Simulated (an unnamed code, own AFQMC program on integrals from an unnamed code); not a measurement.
**C₃H₉GaS+ (doublet): AFQMC on the coupled-cluster ladder as a vertical ion, def2-SVP**

How near does AFQMC come to the top of the ladder for C₃H₉GaS+ (doublet)?

Method: def2-SVP, frozen cores; program: unnamed code, Gaussian basis, and an in-house AFQMC program on its integrals; all values are calculated.

The runs, in order: CCSD(T) on UHF; PBE (unrestricted); r2SCAN (unrestricted); CCSD(T) on UHF; PBE0 (unrestricted); MP2 on UHF; PBE (unrestricted); r2SCAN (unrestricted); B3LYP (unrestricted); PBE0 (unrestricted); B3LYP (unrestricted); wB97M-V (unrestricted); B2PLYP (unrestricted); wB97M-V (unrestricted); B2PLYP (unrestricted); Phaseless AFQMC, CISD trial on UHF.

1 further run of the same task is left out (it didn't finish).

## (1) The geometry

The geometry is that of the parent species, a PBE0/def2-SVP stationary point (not a proven minimum); the ion is not relaxed. No spin-orbit coupling is included. The filled d shell of Ga may be among the frozen orbitals whatever the setting's name suggests; the logs give the count.

14 atoms, charge 1, spin multiplicity 2.

Atoms are counted from 1 here; the program's logs count them from 0.

Bond lengths: C1–C2 1.523 Å, C1–H6 1.103 Å, C1–H7 1.102 Å, C1–H8 1.102 Å, C2–Ga3 1.978 Å, C2–H9 1.105 Å, C2–H10 1.105 Å, Ga3–C4 1.965 Å, Ga3–S5 2.222 Å, C4–H11 1.099 Å, C4–H12 1.102 Å, C4–H13 1.101 Å, S5–H14 1.351 Å. Angles: C2–C1–H6 112.0°, C2–C1–H7 111.9°, C2–C1–H8 111.9°, H6–C1–H7 106.9°, H6–C1–H8 106.9°, H7–C1–H8 107.0°, C1–C2–Ga3 116.9°, C1–C2–H9 110.8°, C1–C2–H10 110.8°, Ga3–C2–H9 106.4°, Ga3–C2–H10 106.3°, H9–C2–H10 104.8°, C2–Ga3–C4 126.2°, C2–Ga3–S5 118.6°, C4–Ga3–S5 115.2°, Ga3–C4–H11 111.7°, Ga3–C4–H12 109.6°, Ga3–C4–H13 111.2° and more.

## (2) CCSD(T) on UHF

in.yaml

```yaml
crystal:
  periodic: [false, false, false]
  atoms:
    - {symbol: C, position_ang: [-0.419707, 2.120440, 0.313942]}
    - {symbol: C, position_ang: [0.242736, 0.834183, 0.790963]}
    - {symbol: Ga, position_ang: [0.022794, -0.763697, -0.353655]}
    - {symbol: C, position_ang: [0.723009, -2.562175, 0.017171]}
    - {symbol: S, position_ang: [-1.133350, -0.569102, -2.241213]}
    - {symbol: H, position_ang: [-0.245743, 2.957580, 1.010312]}
    - {symbol: H, position_ang: [-1.511471, 2.008088, 0.215039]}
    - {symbol: H, position_ang: [-0.037760, 2.438163, -0.669684]}
    - {symbol: H, position_ang: [-0.123751, 0.552459, 1.794715]}
    - {symbol: H, position_ang: [1.331302, 0.977193, 0.917244]}
    - {symbol: H, position_ang: [0.722268, -3.193171, -0.883011]}
    - {symbol: H, position_ang: [0.093985, -3.053553, 0.777519]}
    - {symbol: H, position_ang: [1.747212, -2.515700, 0.418216]}
    - {symbol: H, position_ang: [-1.424425, 0.740091, -2.078659]}
basis:
  gaussian: {orbitals: def2-SVP}
total_charge: 1
magnetization: {spin_polarized: true, initial_magnetization: 1}
correlation: {method: ccsd_t, electrons: outside_noble_gas, hamiltonian_folder: ham}
```

On the command line:

```sh
$ dft run in.yaml --threads 1 --pin off --events-out ev --progress --plain --max-ram 24576MiB --backend cuda --devices 0, --max-vram 18GiB
```

The program printed (excerpt; [...] marks lines left out):

```text
Functional definition: HF
  name "HF"
  cite "Fock, Z. Phys. 61, 126 (1930) doi:10.1007/BF01340294"
  parent pbe
[...]
1390 factors; integrals over basis functions are off by at most 1.6e-3 eV
[...]
mean field -66365.86824276 eV, -2438.9006735203 hartree, gradient 1.8e-6 eV, S^2 0.759609; 8 other end points of the search recorded, 0 dependent functions left out
determinant -66365.86824276 eV, -2438.9006735203 hartree, with singles and doubles -66384.23822650 eV, -2439.5757579712 hartree
determinant -66365.34226303 eV, -2438.8813441219 hartree, with singles and doubles -66383.93430740 eV, -2439.5645891501 hartree
determinant -66365.22895658 eV, -2438.8771801865 hartree, with singles and doubles -66383.93949326 eV, -2439.5647797268 hartree
determinant -66364.68844130 eV, -2438.8573166164 hartree, with singles and doubles -66383.35238280 eV, -2439.5432038157 hartree
determinant -66365.86824276 eV, -2438.9006735203 hartree, with singles and doubles -66384.23808184 eV, -2439.5757526549 hartree
determinant -66365.34226303 eV, -2438.8813441219 hartree, with singles and doubles -66383.93861685 eV, -2439.5647475196 hartree
determinant -66365.22895658 eV, -2438.8771801865 hartree, with singles and doubles -66384.16505957 eV, -2439.5730691361 hartree
22 core orbitals not correlated: weight in the atoms' cores, before any rotation towards them, 0.970 or more for the frozen orbitals, at most 0.032 for the correlated occupied ones
reference -66365.86824276 eV, -2438.9006735203 hartree; 15, 14 occupied and 100, 101 virtual orbitals, 1390 factors
second order -16.40570753 eV of doubles, -0.00000000 eV of singles
cycle   1  -18.36983806 eV  change    1.0e-6 eV  update   3.9e-6
perturbative correction -0.52928584 eV, -0.0194508957 hartree
Total energy: -66384.76736666 eV, -2439.5952035134 hartree
```

Wall time 18 s (1 × NVIDIA H100 80GB HBM3 with 1 thread of AMD EPYC 7R13 (Zen 3), shared host); peak host memory 2.9 GiB.

From the report: ⟨S²⟩ of the determinant 0.760 (pure doublet: 0.75); correlation -18.8991 eV; T1 0.010; largest double amplitude 0.03.

This run also writes the integrals to the folder ham.

## (3) PBE (unrestricted)

Edit in.yaml of step 2 so:

```diff
@@ -21,2 +21,3 @@
 magnetization: {spin_polarized: true, initial_magnetization: 1}
-correlation: {method: ccsd_t, electrons: outside_noble_gas, hamiltonian_folder: ham}
+hamiltonian: {xc: {name: PBE}}
+output: {orbitals: {seedname: orbitals}}
```

On the command line:

```sh
$ dft run in.yaml --threads 1 --pin off --events-out ev --progress --plain --max-ram 8192MiB --backend cpu
```

The program printed:

```text
Functional definition: PBE
  name "PBE"
  cite "Perdew, Burke & Ernzerhof, Phys. Rev. Lett. 77, 3865 (1996) doi:10.1103/PhysRevLett.77.3865"
  parent pbe
  parameter kappa = 0.804
  parameter beta = 0.06672455060314922
  exchange = pbe_x(kappa = kappa, mu = beta*pi^2/3)
  correlation = pbe_c(beta = beta)
1556 factors; their error is unknown
mean field evaluation 1: about -66406.2168 eV, gradient 7.4e1 eV
mean field evaluation 2: about -66247.9707 eV, gradient 1.5e2 eV
mean field evaluation 4: about -66427.4514 eV, gradient 3.1e1 eV
mean field evaluation 8: about -66432.4708 eV, gradient 1.1e1 eV
mean field evaluation 16: about -66433.9563 eV, gradient 1.1e-3 eV
mean field evaluation 32: about -66433.4548 eV, gradient 3.1e0 eV
mean field -66433.88317308 eV, -2441.4001761073 hartree, gradient 1.5e-5 eV, S^2 0.752598; 5 other end points of the search recorded, 0 dependent functions left out
reference -66433.88321600 eV, -2441.4001776847 hartree; 37, 36 occupied and 100, 101 virtual orbitals, 1556 factors
Total energy: -66433.88321600 eV, -2441.4001776847 hartree
```

Run time: 19 s. Hardware: 1 thread of AMD EPYC 7R13 (Zen 3), shared host; peak memory 2.9 GiB.

From the report: ⟨S²⟩ of the determinant 0.753 (pure doublet: 0.75).

## (4) r2SCAN (unrestricted)

Edit in.yaml of step 3 so:

```diff
@@ -21,3 +21,2 @@
 magnetization: {spin_polarized: true, initial_magnetization: 1}
-hamiltonian: {xc: {name: PBE}}
-output: {orbitals: {seedname: orbitals}}
+hamiltonian: {xc: {name: r2SCAN}}
```

Launched as before.

The program printed (excerpt; [...] marks lines left out):

```text
Functional definition: r2SCAN
  name "r2SCAN"
  cite "Furness, Kaplan, Ning, Perdew & Sun, J. Phys. Chem. Lett. 11, 8208 (2020) doi:10.1021/acs.jpclett.0c02405"
  cite "Furness, Kaplan, Ning, Perdew & Sun, J. Phys. Chem. Lett. 11, 9248 (2020) doi:10.1021/acs.jpclett.0c03077"
  parent r2scan
[...]
1556 factors; their error is unknown
[...]
mean field -66448.17809239 eV, -2441.9255047027 hartree, gradient 1.1e-5 eV, S^2 0.755980; 7 other end points of the search recorded, 0 dependent functions left out
reference -66448.17810552 eV, -2441.9255051850 hartree; 37, 36 occupied and 100, 101 virtual orbitals, 1556 factors
Total energy: -66448.17810552 eV, -2441.9255051850 hartree
```

Wall time 52 s (1 thread of AMD EPYC 7R13 (Zen 3), shared host); peak memory 2.9 GiB.

From the report: ⟨S²⟩ of the determinant 0.756 (pure doublet: 0.75).

## (5) CCSD(T) on UHF

Edit in.yaml of step 4 so:

```diff
@@ -18,5 +18,5 @@
 basis:
-  gaussian: {orbitals: def2-SVP}
+  gaussian: {orbitals: def2-TZVPP}
 total_charge: 1
 magnetization: {spin_polarized: true, initial_magnetization: 1}
-hamiltonian: {xc: {name: r2SCAN}}
+correlation: {method: ccsd_t, electrons: outside_noble_gas}
```

On the command line:

```sh
$ dft run in.yaml --threads 1 --pin off --events-out ev --progress --plain --max-ram 24576MiB --backend cuda --devices 0, --max-vram 18GiB
```

The program printed (excerpt; [...] marks lines left out):

```text
Functional definition: HF
  name "HF"
  cite "Fock, Z. Phys. 61, 126 (1930) doi:10.1007/BF01340294"
  parent pbe
[...]
1798 factors; integrals over basis functions are off by at most 1.1e-3 eV
[...]
mean field -66379.95848314 eV, -2439.4184803036 hartree, gradient 3.7e-6 eV, S^2 0.764060; 7 other end points of the search recorded, 0 dependent functions left out
determinant -66379.95848314 eV, -2439.4184803036 hartree, with singles and doubles -66402.41419745 eV, -2440.2437125834 hartree
determinant -66379.50194713 eV, -2439.4017029146 hartree, with singles and doubles -66402.20382934 eV, -2440.2359816980 hartree
determinant -66378.82456611 eV, -2439.3768096214 hartree, with singles and doubles -66401.60330001 eV, -2440.2139126522 hartree
determinant -66379.95848314 eV, -2439.4184803036 hartree, with singles and doubles -66402.09422725 eV, -2440.2319538955 hartree
determinant -66379.50194713 eV, -2439.4017029146 hartree, with singles and doubles -66401.89935772 eV, -2440.2247925722 hartree
22 core orbitals not correlated: weight in the atoms' cores, before any rotation towards them, 0.971 or more for the frozen orbitals, at most 0.033 for the correlated occupied ones
reference -66379.95848314 eV, -2439.4184803036 hartree; 15, 14 occupied and 272, 273 virtual orbitals, 1798 factors
second order -20.29124700 eV of doubles, -0.00000000 eV of singles
cycle   1  -22.13574365 eV  change    4.6e-7 eV  update   2.8e-6
perturbative correction -0.86671109 eV, -0.0318510452 hartree
Total energy: -66402.96093789 eV, -2440.2638049239 hartree
```

It took 64 s on 1 × NVIDIA H100 80GB HBM3 with 1 thread of AMD EPYC 7R13 (Zen 3), shared host; peak host memory 2.9 GiB.

From the report: ⟨S²⟩ of the determinant 0.764 (pure doublet: 0.75); correlation -23.0025 eV; T1 0.011; largest double amplitude 0.03.

## (6) PBE0 (unrestricted)

Edit in.yaml of step 5 so:

```diff
@@ -18,5 +18,6 @@
 basis:
-  gaussian: {orbitals: def2-TZVPP}
+  gaussian: {orbitals: def2-SVP}
 total_charge: 1
 magnetization: {spin_polarized: true, initial_magnetization: 1}
-correlation: {method: ccsd_t, electrons: outside_noble_gas}
+hamiltonian: {xc: {name: PBE0}}
+output: {orbitals: {seedname: orbitals}}
```

On the command line:

```sh
$ dft run in.yaml --threads 1 --pin off --events-out ev --progress --plain --max-ram 8192MiB --backend cpu
```

The program printed (excerpt; [...] marks lines left out):

```text
Functional definition: PBE0
  name "PBE0"
  cite "Adamo & Barone, J. Chem. Phys. 110, 6158 (1999) doi:10.1063/1.478522"
  cite "Perdew, Burke & Ernzerhof, Phys. Rev. Lett. 77, 3865 (1996) doi:10.1103/PhysRevLett.77.3865"
  parent pbe
[...]
1390 factors; integrals over basis functions are off by at most 1.6e-3 eV
[...]
mean field -66436.34407058 eV, -2441.4906124226 hartree, gradient 3.0e-5 eV, S^2 0.759558; 5 other end points of the search recorded, 0 dependent functions left out
reference -66436.34410223 eV, -2441.4906135855 hartree; 37, 36 occupied and 100, 101 virtual orbitals, 1390 factors
Total energy: -66436.34410223 eV, -2441.4906135855 hartree
```

Wall time 30 s (1 thread of AMD EPYC 7R13 (Zen 3), shared host); peak memory 2.9 GiB.

From the report: ⟨S²⟩ of the determinant 0.760 (pure doublet: 0.75).

## (7) MP2 on UHF

Edit in.yaml of step 6 so:

```diff
@@ -18,6 +18,5 @@
 basis:
-  gaussian: {orbitals: def2-SVP}
+  gaussian: {orbitals: "def2-QZVPP.json"}
 total_charge: 1
 magnetization: {spin_polarized: true, initial_magnetization: 1}
-hamiltonian: {xc: {name: PBE0}}
-output: {orbitals: {seedname: orbitals}}
+correlation: {method: mp2, electrons: outside_noble_gas}
```

On the command line:

```sh
$ dft run in.yaml --threads 1 --pin off --events-out ev --progress --plain --max-ram 24576MiB --backend cuda --devices 0, --max-vram 18GiB
```

The program printed (excerpt; [...] marks lines left out):

```text
Functional definition: HF
  name "HF"
  cite "Fock, Z. Phys. 61, 126 (1930) doi:10.1007/BF01340294"
  parent pbe
[...]
3602 factors; integrals over basis functions are off by at most 1.0e-3 eV
[...]
mean field -66381.52043854 eV, -2439.4758811056 hartree, gradient 9.9e-6 eV, S^2 0.764449; 6 other end points of the search recorded, 0 dependent functions left out
22 core orbitals not correlated: weight in the atoms' cores, before any rotation towards them, 0.970 or more for the frozen orbitals, at most 0.034 for the correlated occupied ones
reference -66381.52043854 eV, -2439.4758811056 hartree; 15, 14 occupied and 563, 564 virtual orbitals, 3602 factors
second order -21.64818696 eV of doubles, -0.00000000 eV of singles
Total energy: -66403.16862550 eV, -2440.2714373027 hartree
```

Run time: 20 s. Hardware: 1 × NVIDIA H100 80GB HBM3 with 1 thread of AMD EPYC 7R13 (Zen 3), shared host; peak host memory 2.9 GiB.

From the report: ⟨S²⟩ of the determinant 0.764 (pure doublet: 0.75).

## (8) PBE (unrestricted)

Edit in.yaml of step 7 so:

```diff
@@ -18,5 +18,6 @@
 basis:
-  gaussian: {orbitals: "def2-QZVPP.json"}
+  gaussian: {orbitals: def2-TZVP}
 total_charge: 1
 magnetization: {spin_polarized: true, initial_magnetization: 1}
-correlation: {method: mp2, electrons: outside_noble_gas}
+hamiltonian: {xc: {name: PBE}}
+output: {orbitals: {seedname: orbitals}}
```

Same command.

The program printed:

```text
Functional definition: PBE
  name "PBE"
  cite "Perdew, Burke & Ernzerhof, Phys. Rev. Lett. 77, 3865 (1996) doi:10.1103/PhysRevLett.77.3865"
  parent pbe
  parameter kappa = 0.804
  parameter beta = 0.06672455060314922
  exchange = pbe_x(kappa = kappa, mu = beta*pi^2/3)
  correlation = pbe_c(beta = beta)
1565 factors; their error is unknown
mean field evaluation 1: about -66414.7610 eV, gradient 8.5e1 eV
mean field evaluation 2: about -66229.8990 eV, gradient 1.6e2 eV
mean field evaluation 4: about -66440.6475 eV, gradient 3.6e1 eV
mean field evaluation 8: about -66447.9606 eV, gradient 2.6e0 eV
mean field evaluation 16: about -66448.0239 eV, gradient 7.3e-4 eV
mean field evaluation 32: about -66447.5363 eV, gradient 2.8e0 eV
mean field -66447.97597616 eV, -2441.9180770680 hartree, gradient 1.7e-5 eV, S^2 0.753017; 5 other end points of the search recorded, 0 dependent functions left out
reference -66447.97602125 eV, -2441.9180787252 hartree; 37, 36 occupied and 195, 196 virtual orbitals, 1565 factors
Total energy: -66447.97602125 eV, -2441.9180787252 hartree
```

It took 9.5 s on 1 × NVIDIA H100 80GB HBM3 with 1 thread of AMD EPYC 7R13 (Zen 3), shared host; peak host memory 2.9 GiB.

From the report: ⟨S²⟩ of the determinant 0.753 (pure doublet: 0.75).

## (9) r2SCAN (unrestricted)

Edit in.yaml of step 8 so:

```diff
@@ -21,3 +21,2 @@
 magnetization: {spin_polarized: true, initial_magnetization: 1}
-hamiltonian: {xc: {name: PBE}}
-output: {orbitals: {seedname: orbitals}}
+hamiltonian: {xc: {name: r2SCAN}}
```

Same command.

The program printed (excerpt; [...] marks lines left out):

```text
Functional definition: r2SCAN
  name "r2SCAN"
  cite "Furness, Kaplan, Ning, Perdew & Sun, J. Phys. Chem. Lett. 11, 8208 (2020) doi:10.1021/acs.jpclett.0c02405"
  cite "Furness, Kaplan, Ning, Perdew & Sun, J. Phys. Chem. Lett. 11, 9248 (2020) doi:10.1021/acs.jpclett.0c03077"
  parent r2scan
[...]
1565 factors; their error is unknown
[...]
mean field -66462.11850844 eV, -2442.4378055431 hartree, gradient 2.5e-5 eV, S^2 0.757015; 6 other end points of the search recorded, 0 dependent functions left out
reference -66462.11852443 eV, -2442.4378061307 hartree; 37, 36 occupied and 195, 196 virtual orbitals, 1565 factors
Total energy: -66462.11852443 eV, -2442.4378061307 hartree
```

Run time: 9.5 s. Hardware: 1 × NVIDIA H100 80GB HBM3 with 1 thread of AMD EPYC 7R13 (Zen 3), shared host; peak host memory 2.9 GiB.

From the report: ⟨S²⟩ of the determinant 0.757 (pure doublet: 0.75).

## (10) B3LYP (unrestricted)

Edit in.yaml of step 9 so:

```diff
@@ -18,5 +18,5 @@
 basis:
-  gaussian: {orbitals: def2-TZVP}
+  gaussian: {orbitals: def2-SVP}
 total_charge: 1
 magnetization: {spin_polarized: true, initial_magnetization: 1}
-hamiltonian: {xc: {name: r2SCAN}}
+hamiltonian: {xc: {name: B3LYP}}
```

On the command line:

```sh
$ dft run in.yaml --threads 1 --pin off --events-out ev --progress --plain --max-ram 8192MiB --backend cpu
```

The program printed (excerpt; [...] marks lines left out):

```text
Functional definition: B3LYP
  name "B3LYP"
  cite "Stephens, Devlin, Chabalowski & Frisch, J. Phys. Chem. 98, 11623 (1994) doi:10.1021/j100096a001"
  cite "Becke, Phys. Rev. A 38, 3098 (1988) doi:10.1103/PhysRevA.38.3098"
  cite "Lee, Yang & Parr, Phys. Rev. B 37, 785 (1988) doi:10.1103/PhysRevB.37.785"
  cite "Vosko, Wilk & Nusair, Can. J. Phys. 58, 1200 (1980) doi:10.1139/p80-159"
[...]
1390 factors; integrals over basis functions are off by at most 1.6e-3 eV
[...]
mean field -66452.97838346 eV, -2442.1019121456 hartree, gradient 3.8e-5 eV, S^2 0.757546; 5 other end points of the search recorded, 0 dependent functions left out
reference -66452.97867395 eV, -2442.1019228208 hartree; 37, 36 occupied and 100, 101 virtual orbitals, 1390 factors
Total energy: -66452.97867395 eV, -2442.1019228208 hartree
```

Wall time 27 s (1 thread of AMD EPYC 7R13 (Zen 3), shared host); peak memory 2.9 GiB.

From the report: ⟨S²⟩ of the determinant 0.758 (pure doublet: 0.75).

## (11) PBE0 (unrestricted)

Edit in.yaml of step 10 so:

```diff
@@ -18,5 +18,6 @@
 basis:
-  gaussian: {orbitals: def2-SVP}
+  gaussian: {orbitals: def2-TZVP}
 total_charge: 1
 magnetization: {spin_polarized: true, initial_magnetization: 1}
-hamiltonian: {xc: {name: B3LYP}}
+hamiltonian: {xc: {name: PBE0}}
+output: {orbitals: {seedname: orbitals}}
```

On the command line:

```sh
$ dft run in.yaml --threads 1 --pin off --events-out ev --progress --plain --max-ram 24576MiB --backend cuda --devices 0, --max-vram 18GiB
```

The program printed:

```text
Functional definition: PBE0
  name "PBE0"
  cite "Adamo & Barone, J. Chem. Phys. 110, 6158 (1999) doi:10.1063/1.478522"
  cite "Perdew, Burke & Ernzerhof, Phys. Rev. Lett. 77, 3865 (1996) doi:10.1103/PhysRevLett.77.3865"
  parent pbe
  parameter a = 0.25
  parameter kappa = 0.804
  parameter beta = 0.06672455060314922
  exchange = (1 - a)*pbe_x(kappa = kappa, mu = beta*pi^2/3) + a*exact_x
  correlation = pbe_c(beta = beta)
1620 factors; their error is unknown
mean field evaluation 1: about -66428.6748 eV, gradient 6.8e1 eV
mean field evaluation 2: about -66353.0802 eV, gradient 1.2e2 eV
mean field evaluation 4: about -66449.5155 eV, gradient 1.1e1 eV
mean field evaluation 8: about -66450.0729 eV, gradient 6.2e-1 eV
mean field evaluation 16: about -66450.2809 eV, gradient 4.5e-2 eV
mean field evaluation 32: about -66450.2810 eV, gradient 2.2e-5 eV
mean field -66450.28095381 eV, -2442.0027834342 hartree, gradient 2.2e-5 eV, S^2 0.760717; 5 other end points of the search recorded, 0 dependent functions left out
reference -66450.28098769 eV, -2442.0027846795 hartree; 37, 36 occupied and 195, 196 virtual orbitals, 1620 factors
Total energy: -66450.28098769 eV, -2442.0027846795 hartree
```

Wall time 8 s (1 × NVIDIA H100 80GB HBM3 with 1 thread of AMD EPYC 7R13 (Zen 3), shared host); peak host memory 2.9 GiB.

From the report: ⟨S²⟩ of the determinant 0.761 (pure doublet: 0.75).

## (12) B3LYP (unrestricted)

Edit in.yaml of step 11 so:

```diff
@@ -21,3 +21,2 @@
 magnetization: {spin_polarized: true, initial_magnetization: 1}
-hamiltonian: {xc: {name: PBE0}}
-output: {orbitals: {seedname: orbitals}}
+hamiltonian: {xc: {name: B3LYP}}
```

Same command.

The program printed (excerpt; [...] marks lines left out):

```text
Functional definition: B3LYP
  name "B3LYP"
  cite "Stephens, Devlin, Chabalowski & Frisch, J. Phys. Chem. 98, 11623 (1994) doi:10.1021/j100096a001"
  cite "Becke, Phys. Rev. A 38, 3098 (1988) doi:10.1103/PhysRevA.38.3098"
  cite "Lee, Yang & Parr, Phys. Rev. B 37, 785 (1988) doi:10.1103/PhysRevB.37.785"
  cite "Vosko, Wilk & Nusair, Can. J. Phys. 58, 1200 (1980) doi:10.1139/p80-159"
[...]
1610 factors; their error is unknown
[...]
mean field -66467.16705734 eV, -2442.6233362934 hartree, gradient 2.6e-5 eV, S^2 0.758277; 5 other end points of the search recorded, 0 dependent functions left out
reference -66467.16735001 eV, -2442.6233470486 hartree; 37, 36 occupied and 195, 196 virtual orbitals, 1610 factors
Total energy: -66467.16735001 eV, -2442.6233470486 hartree
```

Wall time 12 s (1 × NVIDIA H100 80GB HBM3 with 1 thread of AMD EPYC 7R13 (Zen 3), shared host); peak host memory 2.9 GiB.

From the report: ⟨S²⟩ of the determinant 0.758 (pure doublet: 0.75).

## (13) wB97M-V (unrestricted)

Edit in.yaml of step 12 so:

```diff
@@ -21,2 +21,3 @@
 magnetization: {spin_polarized: true, initial_magnetization: 1}
-hamiltonian: {xc: {name: B3LYP}}
+hamiltonian: {xc: {name: wB97M-V}}
+output: {orbitals: {seedname: orbitals}}
```

Same command.

The program printed (excerpt; [...] marks lines left out):

```text
Functional definition: wB97M-V
  name "wB97M-V"
  cite "Mardirossian & Head-Gordon, J. Chem. Phys. 144, 214110 (2016) doi:10.1063/1.4952647"
  cite "Becke, J. Chem. Phys. 107, 8554 (1997) doi:10.1063/1.475007"
  cite "Vydrov & Van Voorhis, J. Chem. Phys. 133, 244103 (2010) doi:10.1063/1.3521275"
  # Of w^i u^j: cxij and so on, Table III.
[...]
  gx(w, u) = 1 - cx + cx01*u + cx10*w
  gss(w, u) = css00 + css04*u^4 + css10*w + css20*w^2 + css43*w^4*u^3
  gos(w, u) = cos00 + cos10*w + (cos20 + cos21*u)*w^2 + (cos60 + cos61*u)*w^6
[...]
      + integral(e_c_pw_mod_opposite_spin*gos(b97_w_opposite, b97_u_opposite)) + vv10(b, c)
1603 factors; their error is unknown
429 factors; integrals over basis functions are off by at most 1.0e-5 eV
[...]
mean field -66459.11931586 eV, -2442.3275872487 hartree, gradient 9.3e-6 eV, S^2 0.752838; 4 other end points of the search recorded, 0 dependent functions left out
reference -66459.11937102 eV, -2442.3275892758 hartree; 37, 36 occupied and 195, 196 virtual orbitals, 1603 factors
Total energy: -66459.11937102 eV, -2442.3275892758 hartree
```

It took 20 s on 1 × NVIDIA H100 80GB HBM3 with 1 thread of AMD EPYC 7R13 (Zen 3), shared host; peak host memory 2.9 GiB.

From the report: ⟨S²⟩ of the determinant 0.753 (pure doublet: 0.75).

[end of part 1 of 2]
